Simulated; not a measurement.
# SiRu: energies, forces and stress near the listed structure

Each case is one self-consistent run.

Method: DFT PBE, scalar-relativistic, plane waves, PAW.

1 further run of the same task is left out (it didn't finish).

### 1 The starting structure

The structure is cubic, space group Pm-3m (No. 221). The conventional cell has a = 2.916 Å, b = 2.916 Å, c = 2.916 Å, α = 90.00°, β = 90.00°, γ = 90.00°. Si (site symmetry m-3m) is surrounded by 8 Ru at 2.53 Å. Around Ru (site symmetry m-3m) lie 8 Si at 2.53 Å.

Coordinates:

```
Si Ru
1.0
     2.91612    0.00000    0.00000
     0.00000    2.91612    0.00000
     0.00000    0.00000    2.91612
Si Ru
1 1
Direct
  0.50000 0.50000 0.50000
  0.00000 0.00000 0.00000
```

The structure comes from the Materials Project (structure only).

### 2 A change within the space group

What differs from the listed cell: strain xx, yy, zz, yz, xz, xy = -2.7, -2.7, -2.7, +0.0, +0.0, +0.0 %.

The input, input.yaml:

```yaml
crystal:
  lattice:
    - [2.8382343961, 0.0, 0.0]
    - [0.0, 2.8382343961, 0.0]
    - [0.0, 0.0, 2.8382343961]
  atoms:
    - { symbol: Si, position: [0.5, 0.5, 0.5] }
    - { symbol: Ru, position: [0.0, 0.0, 0.0] }
basis:
  ecutwfc: 420
kpoints:
  mp_grid: { grid: [14, 14, 14] }
hamiltonian:
  xc: pbe
scf:
  occupations: { method: gaussian, width: 0.1 }
output:
  forces: true
  stress: true
  eigenvalues: true
```

Command:

```console
> dft run input.yaml --threads 1 --pin off --max-ram 1331MiB --backend cpu --events-out ev --progress --plain --runs-dir out
```

Standard output:

```text
Warning: RAYON_NUM_THREADS=1 ignored (pool sized by the plan → 1); use --threads N
Engine: dft, x86_64-unknown-linux-gnu
Pseudopotentials: kind: paw
Pseudopotential: Si, paw, valence charge 4, recommended cutoff 420 eV (normal), Si.paw
Pseudopotential: Ru, paw, valence charge 16, recommended cutoff 420 eV (normal), Ru.paw
Functional definition: PBE
  parameter kappa = 0.804
  parameter beta = 0.06672455060314922
  exchange = pbe_x(kappa = kappa, mu = beta*pi^2/3)
  correlation = pbe_c(beta = beta)
Crystal: 2 atoms, lattice volume = 22.864 Å³
Basis set: ecut = 420 eV, 461 PW (Γ), exchange–correlation on 40×40×40 points (8 copies of the dense FFT grid, shifted against one another)
Bands: 14, of which v1, the nominal top of the filled ones, is band 10 counted from 1 (9 counted from 0)
Symmetry: 48 space group operations
Space group: Pm-3m (ITA 221), of the structure as read, at distance tolerance 2.8e-5 Å
k-points: 120 of 2744
Non-local potential: Si, projectors of the file, l = 0: 2, l = 1: 2, l = 2: 2
Non-local potential: Ru, projectors of the file, l = 0: 3, l = 1: 2, l = 2: 2, l = 3: 1
PAW form: soft (Blöchl's): semilocal exchange-correlation on the pseudo side does not see the compensation charge
PAW one-centre angular grid: Si, 110 points (default); XC on 64 Gauss nodes
PAW one-centre angular grid: Ru, 590 points (default); XC on 64 Gauss nodes
Initial density: superposition of atomic densities (neutral atoms: chi_scale 0, normalization atom), corrected by the library's trained network
Initial wavefunctions: pseudopotential atomic-orbital guess
Functional: x = pbe(κ = 0.804, μ = 0.2195149727645171), c = pbe(β = 0.06672455060314922)
SCF iter   1: F=—  HF=-6515.530277 eV  |F-HF|=—  |Δ(HF+E_count)|=         —  Δρ=6.43e-3  dr2=1.03e-2  ethr=1.77e-3  ⟨swp⟩=5.1  Hψ=9354  notcnv=0
preconditioner: auto → none  [metal: Δε(μ)=0.017 eV  Ē_g=9.741 eV  σ=0.100 eV  W_gap=0.09  n_scr=6 (ndim 8)  ℏωp=26.9 eV  f_vac=0.000  D(μ)=0.23/eV (n_scr^D=0)  sad-step TF]
SCF iter   2: F=—  HF=-6515.526649 eV  |F-HF|=—  |Δ(HF+E_count)|=   3.63e-3  Δρ=4.16e-3  dr2=4.69e-3  ethr=5.16e-5  ⟨swp⟩=1.6  Hψ=2709  notcnv=0
SCF iter   3: F=—  HF=-6515.525313 eV  |F-HF|=—  |Δ(HF+E_count)|=   1.34e-3  Δρ=4.26e-4  dr2=1.26e-5  ethr=2.35e-5  ⟨swp⟩=2.4  Hψ=2488  notcnv=0
SCF iter   4: F=—  HF=-6515.525332 eV  |F-HF|=—  |Δ(HF+E_count)|=   1.91e-5  Δρ=1.34e-4  dr2=4.01e-6  ethr=6.29e-8  ⟨swp⟩=2.0  Hψ=2871  notcnv=0
iter 5 did not close the SCF: its close was put off for the readings that it lacked (scf_convergence_deferred on its scf_iter line)
SCF iter   5: F=-6515.525331 eV  HF=-6515.525331 eV  |F-HF|=4.76e-9  |Δ(HF+E_count)|=   1.03e-6  Δρ=1.35e-5  dr2=7.20e-9  ethr=2.00e-8  ⟨swp⟩=2.5  Hψ=2459  notcnv=0
SCF iter   6: F=-6515.525331 eV  HF=-6515.525331 eV  |F-HF|=1.76e-10  |Δ(HF+E_count)|=   4.16e-9  Δρ=3.03e-6  dr2=4.30e-10  ethr=3.60e-11  ⟨swp⟩=2.1  Hψ=5219  notcnv=0
SCF 1 converged in 6 iterations: F = -6515.525331 eV  dr2 = 4.30e-10
SCF converged after 6 iterations
Free energy (F): -6515.525331 eV
Harris-Foulkes:  -6515.525331 eV  (|F-HF|=1.76e-10)
Internal energy: -6515.524314 eV  (E = F + TS)
E sigma→0 (E₀):  -6515.524822 eV
Entropy (-TS):   -0.001017 eV (-0.508 meV/atom)
Fermi energy:    21.773396 eV
--- Per-component energies (eV) ---
  E_band       = -32.685152
  E_kinetic    = 569.580262
  E_local      = -1568.312311  (includes V_loc(G=0)·N_el)
  E_nonlocal   = 369.265133
  E_hartree    = 557.976925
  E_xc         = -251.407997
  E_vxc        = -293.657704  (∫ρ·V_xc dr)
  E_paw        = -3974.531509  (= ΣΔE_a)
  E_vpaw       = -225.513786  (= ΣTr[D̂ρ^β])
  E_aug_tail   = -0.000149  (compensation charges beyond the density's cutoff)
  E_ewald      = -2218.094667
  E_smearing   = -0.001017  (= −TS)
  E_closure    = 0.000000  (closes the sum)
  Σ components = -6515.525331   (vs F -6515.525331, Δ=0.00e0)
--- Forces (eV/Å), atoms counted from 1 ---
  atom   1  Si    -0.00000000     0.00000000     0.00000000
  atom   2  Ru    -0.00000000    -0.00000000     0.00000000
  max |Σ_I F_I| component: 1.48e-31 eV/Å
--- Stress (GPa, compression-positive) ---
       32.689780       0.000000       0.000000
       -0.000000      32.689780       0.000000
        0.000000       0.000000      32.689780
  P = ⅓ Tr σ = 32.6898 GPa (326.898 kbar)
--- Band table (eV; the first three rows and the last of 120) ---
  k-point 0: bands = ["-51.4387", "-21.3640", "-21.3640", "-21.3640", "7.7114", "15.8224", "15.8224", "20.6148", "20.6148", "20.6148", "24.4409", "24.4409", "24.4409", "31.3162"]
  k-point 1: bands = ["-51.4371", "-21.3834", "-21.3623", "-21.3623", "7.8195", "15.8426", "15.8685", "20.3744", "20.3744", "20.6332", "24.0680", "24.7535", "24.7535", "31.0108"]
  k-point 2: bands = ["-51.4325", "-21.4373", "-21.3575", "-21.3575", "8.1388", "15.8508", "16.0016", "19.8292", "19.8292", "20.6852", "23.2777", "25.5187", "25.5187", "30.2345"]
  k-point 119: bands = ["-51.3427", "-21.6431", "-21.6431", "-21.6431", "13.7745", "13.7745", "13.7745", "18.6490", "22.5592", "22.5592", "24.4895", "24.4895", "24.4895", "28.7361"]
```

It took 2.3 s on 1 thread of an x86-64 CPU, shared host; peak memory 0.38 GiB.

### 3 The same system, input altered

input.yaml: that of step 2 with these lines changed.

```diff
@@ -11,3 +11,3 @@
 kpoints:
-  mp_grid: { grid: [14, 14, 14] }
+  mp_grid: { grid: [1, 1, 1] }
 hamiltonian:
@@ -16,5 +16,6 @@
   occupations: { method: gaussian, width: 0.1 }
+  max_iter: 75
 output:
   forces: true
+  eigenvalues: true
   stress: true
-  eigenvalues: true
```

Command:

```console
> dft run input.yaml --threads 1 --pin off --max-ram 1331MiB --backend cpu --events-out ev --progress --plain --runs-dir out
```

Standard output:

```text
Warning: RAYON_NUM_THREADS=1 ignored (pool sized by the plan → 1); use --threads N
[... 9 set-up lines as earlier in the session ...]
Crystal: 2 atoms, lattice volume = 22.864 Å³
Basis set: ecut = 420 eV, 461 PW (Γ), exchange–correlation on 40×40×40 points (8 copies of the dense FFT grid, shifted against one another)
Bands: 14, of which v1, the nominal top of the filled ones, is band 10 counted from 1 (9 counted from 0)
[... 2 set-up lines as earlier in the session ...]
k-points: 1
[... 8 set-up lines as earlier in the session ...]
SCF iter   1: F=—  HF=-6511.308113 eV  |F-HF|=—  |Δ(HF+E_count)|=         —  Δρ=2.43e-1  dr2=1.98e1  ethr=1.77e-3  ⟨swp⟩=5.0  Hψ=80  notcnv=0
preconditioner: auto → none  [insulator: Δε(μ)=3.750 eV  Ē_g=9.242 eV  σ=0.100 eV  W_gap=1.00  n_scr=6 (ndim 8)  ℏωp=26.9 eV  f_vac=0.000  D(μ)=0.00/eV (n_scr^D=0)  ε∞_Penn≈9.5]
SCF iter   2: F=—  HF=-6522.609466 eV  |F-HF|=—  |Δ(HF+E_count)|=    1.13e1  Δρ=6.17e-1  dr2=1.30e2  ethr=1.77e-3  ⟨swp⟩=4.0  Hψ=48  notcnv=0  recentre
SCF iter   3: F=—  HF=-6507.537929 eV  |F-HF|=—  |Δ(HF+E_count)|=    1.51e1  Δρ=1.55e-1  dr2=7.95e0  ethr=1.77e-3  ⟨swp⟩=4.0  Hψ=45  notcnv=0
SCF iter   4: F=—  HF=-6506.298712 eV  |F-HF|=—  |Δ(HF+E_count)|=    1.24e0  Δρ=1.15e-1  dr2=4.11e0  ethr=1.77e-3  ⟨swp⟩=4.0  Hψ=37  notcnv=0
SCF iter   5: F=—  HF=-6505.679738 eV  |F-HF|=—  |Δ(HF+E_count)|=   6.19e-1  Δρ=8.65e-2  dr2=2.32e0  ethr=1.77e-3  ⟨swp⟩=2.0  Hψ=24  notcnv=0
SCF iter   6: F=—  HF=-6507.964340 eV  |F-HF|=—  |Δ(HF+E_count)|=    2.28e0  Δρ=5.27e-1  dr2=9.15e1  ethr=1.77e-3  ⟨swp⟩=3.0  Hψ=25  notcnv=0  recentre
SCF iter   7: F=—  HF=-6505.600736 eV  |F-HF|=—  |Δ(HF+E_count)|=    2.36e0  Δρ=8.12e-2  dr2=2.05e0  ethr=1.77e-3  ⟨swp⟩=3.0  Hψ=36  notcnv=0
SCF iter   8: F=—  HF=-6505.774294 eV  |F-HF|=—  |Δ(HF+E_count)|=   1.74e-1  Δρ=9.24e-2  dr2=2.71e0  ethr=1.77e-3  ⟨swp⟩=2.0  Hψ=15  notcnv=0
SCF iter   9: F=—  HF=-6505.505952 eV  |F-HF|=—  |Δ(HF+E_count)|=   2.68e-1  Δρ=4.71e-2  dr2=7.14e-1  ethr=1.77e-3  ⟨swp⟩=2.0  Hψ=22  notcnv=0
SCF iter  10: F=—  HF=-6505.607689 eV  |F-HF|=—  |Δ(HF+E_count)|=   1.02e-1  Δρ=1.85e-1  dr2=1.11e1  ethr=1.77e-3  ⟨swp⟩=2.0  Hψ=15  notcnv=0  recentre
SCF iter  11: F=—  HF=-6505.485884 eV  |F-HF|=—  |Δ(HF+E_count)|=   1.22e-1  Δρ=3.90e-3  dr2=5.13e-3  ethr=1.77e-3  ⟨swp⟩=1.0  Hψ=22  notcnv=0
SCF iter  12: F=—  HF=-6505.485969 eV  |F-HF|=—  |Δ(HF+E_count)|=   8.54e-5  Δρ=5.80e-3  dr2=1.09e-2  ethr=2.56e-5  ⟨swp⟩=1.0  Hψ=14  notcnv=0
SCF iter  13: F=—  HF=-6505.485819 eV  |F-HF|=—  |Δ(HF+E_count)|=   1.50e-4  Δρ=2.73e-3  dr2=2.39e-3  ethr=2.56e-5  ⟨swp⟩=1.0  Hψ=14  notcnv=0
SCF iter  14: F=—  HF=-6505.485775 eV  |F-HF|=—  |Δ(HF+E_count)|=   4.42e-5  Δρ=6.28e-5  dr2=1.39e-6  ethr=1.19e-5  ⟨swp⟩=1.0  Hψ=14  notcnv=0
SCF iter  15: F=—  HF=-6505.485848 eV  |F-HF|=—  |Δ(HF+E_count)|=   7.31e-5  Δρ=1.01e-4  dr2=3.31e-6  ethr=6.94e-9  ⟨swp⟩=2.0  Hψ=15  notcnv=0
SCF iter  16: F=—  HF=-6505.485848 eV  |F-HF|=—  |Δ(HF+E_count)|=   5.10e-8  Δρ=3.78e-5  dr2=4.65e-7  ethr=6.94e-9  ⟨swp⟩=1.0  Hψ=14  notcnv=0
SCF iter  17: F=-6505.485848 eV  HF=-6505.485848 eV  |F-HF|=4.06e-8  |Δ(HF+E_count)|=   7.60e-9  Δρ=1.22e-5  dr2=4.77e-8  ethr=5.00e-10  ⟨swp⟩=2.0  Hψ=42  notcnv=0
SCF 1 converged in 17 iterations: F = -6505.485848 eV  dr2 = 4.77e-8
SCF converged after 17 iterations
Free energy (F): -6505.485848 eV
Harris-Foulkes:  -6505.485848 eV  (|F-HF|=4.06e-8)
Internal energy: -6505.312944 eV  (E = F + TS)
E sigma→0 (E₀):  -6505.399396 eV
Entropy (-TS):   -0.172903 eV (-86.452 meV/atom)
Fermi energy:    23.528468 eV
--- Per-component energies (eV) ---
  E_band       = 26.890280
  E_kinetic    = 596.950196
  E_local      = -1637.498280  (includes V_loc(G=0)·N_el)
  E_nonlocal   = 374.218353
  E_hartree    = 611.355621
  E_xc         = -253.577601
  E_vxc        = -296.529812  (∫ρ·V_xc dr)
  E_paw        = -3978.666411  (= ΣΔE_a)
  E_vpaw       = -232.971185  (= ΣTr[D̂ρ^β])
  E_aug_tail   = -0.000156  (compensation charges beyond the density's cutoff)
  E_ewald      = -2218.094667
  E_smearing   = -0.172903  (= −TS)
  E_closure    = -0.000000  (closes the sum)
  Σ components = -6505.485848   (vs F -6505.485848, Δ=0.00e0)
--- Forces (eV/Å), atoms counted from 1 ---
  atom   1  Si    -0.00000000    -0.00000000     0.00000000
  atom   2  Ru    -0.00000000     0.00000000     0.00000000
  max |Σ_I F_I| component: 6.28e-23 eV/Å
--- Stress (GPa, compression-positive) ---
       64.822251       0.000000       0.000000
        0.000000      64.822251       0.000000
        0.000000       0.000000      64.822251
  P = ⅓ Tr σ = 64.8223 GPa (648.223 kbar)
--- Band table (eV) ---
  k-point 0: bands = ["-47.1184", "-17.3214", "-17.3214", "-17.3214", "7.0965", "17.5156", "17.5156", "23.4465", "23.4465", "23.4465", "23.6104", "23.6104", "23.6104", "31.4621"]
```

Wall time 0.61 s (1 thread of an x86-64 CPU, shared host); peak memory 0.31 GiB.

### 4 Checking the result

This run ends as converged. It gives a pressure of 65 GPa, far from the sound run.

Look at the input: kpoints.mp_grid.grid is [1, 1, 1]. Band dispersion is ignored when only one k-point is used.

To undo it: set kpoints.mp_grid.grid to [14, 14, 14].

| run | ending | energy change | pressure (GPa) | gap (eV) | force (eV/Å) | cycles | time |
| --- | --- | --- | --- | --- | --- | --- | --- |
| step 2 | converged | 0 | 32.7 | 0.00 | 0.00 | 6 | 2.3 s |
| altered | converged | +5.02 eV/atom | 64.8 | 0.16 | 0.00 | 17 | 0.61 s |

Changing the k-point mesh moves the energy by +5.02 eV/atom, and the pressure goes from 32.7 to 64.8 GPa and a gap of 0.16 eV opens on the mesh. The energy is not variational in the mesh, so the sign tells nothing. A gap read on a mesh depends on which points the mesh holds, and a coarse mesh shifts the density too. Cost: 17 SCF cycles against 6, 0.61 s against 2.3 s.

### 5 A change within a subgroup

What differs from the listed cell: strain xx, yy, zz, yz, xz, xy = +0.5, +6.5, +0.5, +2.0, +2.7, -2.0 %; atoms moved by 0.25 Å root mean square, at most 0.25 Å.

The input, input.yaml:

```yaml
crystal:
  lattice:
    - [2.9299464981, -0.0580017078, 0.0774814165]
    - [-0.0580017078, 3.1049139423, 0.0580017078]
    - [0.0774814165, 0.0580017078, 2.9299464981]
  atoms:
    - { symbol: Si, position: [0.5606204301, 0.5, 0.5606204301] }
    - { symbol: Ru, position: [-0.0606204301, 0.0, -0.0606204301] }
basis:
  ecutwfc: 420
kpoints:
  mp_grid: { grid: [12, 12, 12] }
hamiltonian:
  xc: pbe
scf:
  occupations: { method: gaussian, width: 0.1 }
output:
  forces: true
  stress: true
  eigenvalues: true
  write_density: true
  write_potential: true
  elf: true
  volumetric_format: npy
```

Command:

```console
> dft run input.yaml --threads 1 --pin off --max-ram 1331MiB --backend cpu --events-out ev --progress --plain --runs-dir out
```

Standard output:

```text
Warning: RAYON_NUM_THREADS=1 ignored (pool sized by the plan → 1); use --threads N
[... 9 set-up lines as earlier in the session ...]
Crystal: 2 atoms, lattice volume = 26.616 Å³
Basis set: ecut = 420 eV, 513 PW (Γ), exchange–correlation on 40×48×40 points (8 copies of the dense FFT grid, shifted against one another)
Bands: 14, of which v1, the nominal top of the filled ones, is band 10 counted from 1 (9 counted from 0)
Symmetry: 2 space group operations
Space group: C2 (ITA 5), of the structure as read, at distance tolerance 3.0e-5 Å
k-points: 476 of 1728 (time reversal used)
[... 8 set-up lines as earlier in the session ...]
SCF iter   1: F=—  HF=-6515.178328 eV  |F-HF|=—  |Δ(HF+E_count)|=         —  Δρ=5.96e-3  dr2=3.13e-3  ethr=1.77e-3  ⟨swp⟩=5.0  Hψ=38911  notcnv=0
preconditioner: auto → none  [metal: Δε(μ)=0.004 eV  Ē_g=8.708 eV  σ=0.100 eV  W_gap=0.02  n_scr=6 (ndim 8)  ℏωp=24.9 eV  f_vac=0.000  D(μ)=0.57/eV (n_scr^D=0)  sad-step TF]
SCF iter   2: F=—  HF=-6515.177485 eV  |F-HF|=—  |Δ(HF+E_count)|=   8.43e-4  Δρ=3.38e-3  dr2=1.26e-3  ethr=1.56e-5  ⟨swp⟩=2.0  Hψ=11021  notcnv=0
SCF iter   3: F=—  HF=-6515.177359 eV  |F-HF|=—  |Δ(HF+E_count)|=   1.26e-4  Δρ=3.15e-4  dr2=1.50e-5  ethr=6.28e-6  ⟨swp⟩=2.3  Hψ=10107  notcnv=0
SCF iter   4: F=—  HF=-6515.177359 eV  |F-HF|=—  |Δ(HF+E_count)|=   5.08e-7  Δρ=8.22e-5  dr2=6.04e-7  ethr=7.52e-8  ⟨swp⟩=2.3  Hψ=11402  notcnv=0
iter 5 did not close the SCF: its close was put off for the readings that it lacked (scf_convergence_deferred on its scf_iter line)
SCF iter   5: F=-6515.177359 eV  HF=-6515.177359 eV  |F-HF|=3.49e-8  |Δ(HF+E_count)|=   2.97e-8  Δρ=2.01e-5  dr2=6.51e-8  ethr=3.02e-9  ⟨swp⟩=2.2  Hψ=9770  notcnv=0
SCF iter   6: F=-6515.177359 eV  HF=-6515.177359 eV  |F-HF|=9.51e-10  |Δ(HF+E_count)|=   1.40e-8  Δρ=2.91e-6  dr2=1.80e-9  ethr=3.26e-10  ⟨swp⟩=5.3  Hψ=38152  notcnv=0
SCF 1 converged in 6 iterations: F = -6515.177359 eV  dr2 = 1.80e-9
SCF converged after 6 iterations
Free energy (F): -6515.177359 eV
Harris-Foulkes:  -6515.177359 eV  (|F-HF|=9.51e-10)
Internal energy: -6515.174418 eV  (E = F + TS)
E sigma→0 (E₀):  -6515.175889 eV
Entropy (-TS):   -0.002942 eV (-1.471 meV/atom)
Fermi energy:    18.009988 eV
--- Per-component energies (eV) ---
  E_band       = -96.362055
  E_kinetic    = 563.053174
  E_local      = -1753.366786  (includes V_loc(G=0)·N_el)
  E_nonlocal   = 369.638314
  E_hartree    = 619.808760
  E_xc         = -248.571650
  E_vxc        = -289.797649  (∫ρ·V_xc dr)
  E_paw        = -3974.409696  (= ΣΔE_a)
  E_vpaw       = -225.504867  (= ΣTr[D̂ρ^β])
  E_aug_tail   = -0.000186  (compensation charges beyond the density's cutoff)
  E_ewald      = -2091.326347
  E_smearing   = -0.002942  (= −TS)
  E_closure    = 0.000000  (closes the sum)
  Σ components = -6515.177359   (vs F -6515.177359, Δ=0.00e0)
--- Forces (eV/Å), atoms counted from 1 ---
  atom   1  Si    -1.96091460    -0.00000000    -1.96091460
  atom   2  Ru     1.96093976     0.00000000     1.96093976
  max |Σ_I F_I| component: 2.52e-5 eV/Å
--- Stress (GPa, compression-positive) ---
        9.554994       0.879382      15.283680
        0.879379       3.226281      -0.879379
       15.283680      -0.879382       9.554994
  P = ⅓ Tr σ = 7.4454 GPa (74.454 kbar)
--- Band table (eV; the first three rows and the last of 476) ---
  k-point 0: bands = ["-54.8169", "-24.9606", "-24.7737", "-24.6411", "5.4328", "12.9194", "13.0732", "16.1748", "16.8533", "17.2856", "20.1305", "21.7180", "22.2476", "26.4872"]
  k-point 1: bands = ["-54.8155", "-24.9590", "-24.7829", "-24.6481", "5.5615", "12.9611", "13.1087", "16.0001", "16.7591", "17.1420", "20.4620", "21.0479", "22.4937", "26.6398"]
  k-point 2: bands = ["-54.8118", "-24.9547", "-24.8140", "-24.6608", "5.9398", "13.0072", "13.1947", "15.5203", "16.5623", "16.9133", "19.8260", "21.3360", "23.0519", "26.2961"]
  k-point 475: bands = ["-54.7667", "-25.0527", "-24.9969", "-24.8373", "10.6890", "11.4780", "11.7599", "15.0770", "18.1350", "18.8051", "19.8108", "20.2399", "21.6025", "23.8433"]
```

Run time: 20 s. Hardware: 1 thread of an x86-64 CPU, shared host; peak memory 0.53 GiB.

Axes a, b and c in the maps are those of this run's conventional cell (a, b, c = 4.036, 4.253, 3.106 Å).

Density in a lattice plane of the grid's cell (edges 4.25 and 3.11 Å, at 0.500 of the third edge), which holds Si and Ru.

Ten even steps from '0' (0.06 e/Å³) to '9' (10.05 e/Å³):
```
000000000136899863100000
000000000124666542100000
000000000012233221000000
000000000000011100000000
000000000000000000000000
000000000000000000000000
000000000000000000000000
000000000000000000000000
000000000000000000000000
000000000000011100000000
000000000012233221000000
000000000124666542100000
000000000136899863100000
000000000247999974200000
```
Columns run along the first of these edges and rows up along the second, over one cell in 24 and 14 even steps from the bottom left corner. Atoms in the plane (fractional): Si at (0.94, 0.50), Ru at (0.56, 0.00).

ELF in the same plane.

Ten even steps from ' ' (0.18) to '@' (0.68):
```
::......      ..--**@@@@##====##@@%%++--::------
++==--::....    ..==%%@@@@%%%%@@@@##++==++******
****++==--::..    ::==**######****++++##%%@@%%##
++******++--..      ..::::::::----++##@@@@%%**++
..--++****==::                ::==**%%@@##==::..
....==****==::..      ......::==**%%%%**--..::::
--..--++**==::..    ..::::--==++##%%##++::..++##
....==****==::..      ......::==**%%%%**--..::::
..--++****==::                ::==**%%@@##==::..
++******++--..      ..::::::::----++##@@@@%%**++
****++==--::..    ::==**######****++++##%%@@%%##
++==--::....    ..==%%@@@@%%%%@@@@##++==++******
::......      ..--**@@@@##====##@@%%++--::------
..            ..--##@@@@++  ..++%%%%++::..::::::
```
Columns run along the first of these edges and rows up along the second, over one cell in 24 and 14 even steps from the bottom left corner. Atoms in the plane (fractional): Si at (0.94, 0.50), Ru at (0.56, 0.00).

Both are smooth fields of the valence electrons: close to the nuclei they are not physical.

Outside the cores ELF peaks at 0.71 on the Si–Ru line, 0.9 Å from Si.

[end of part 1 of 2]
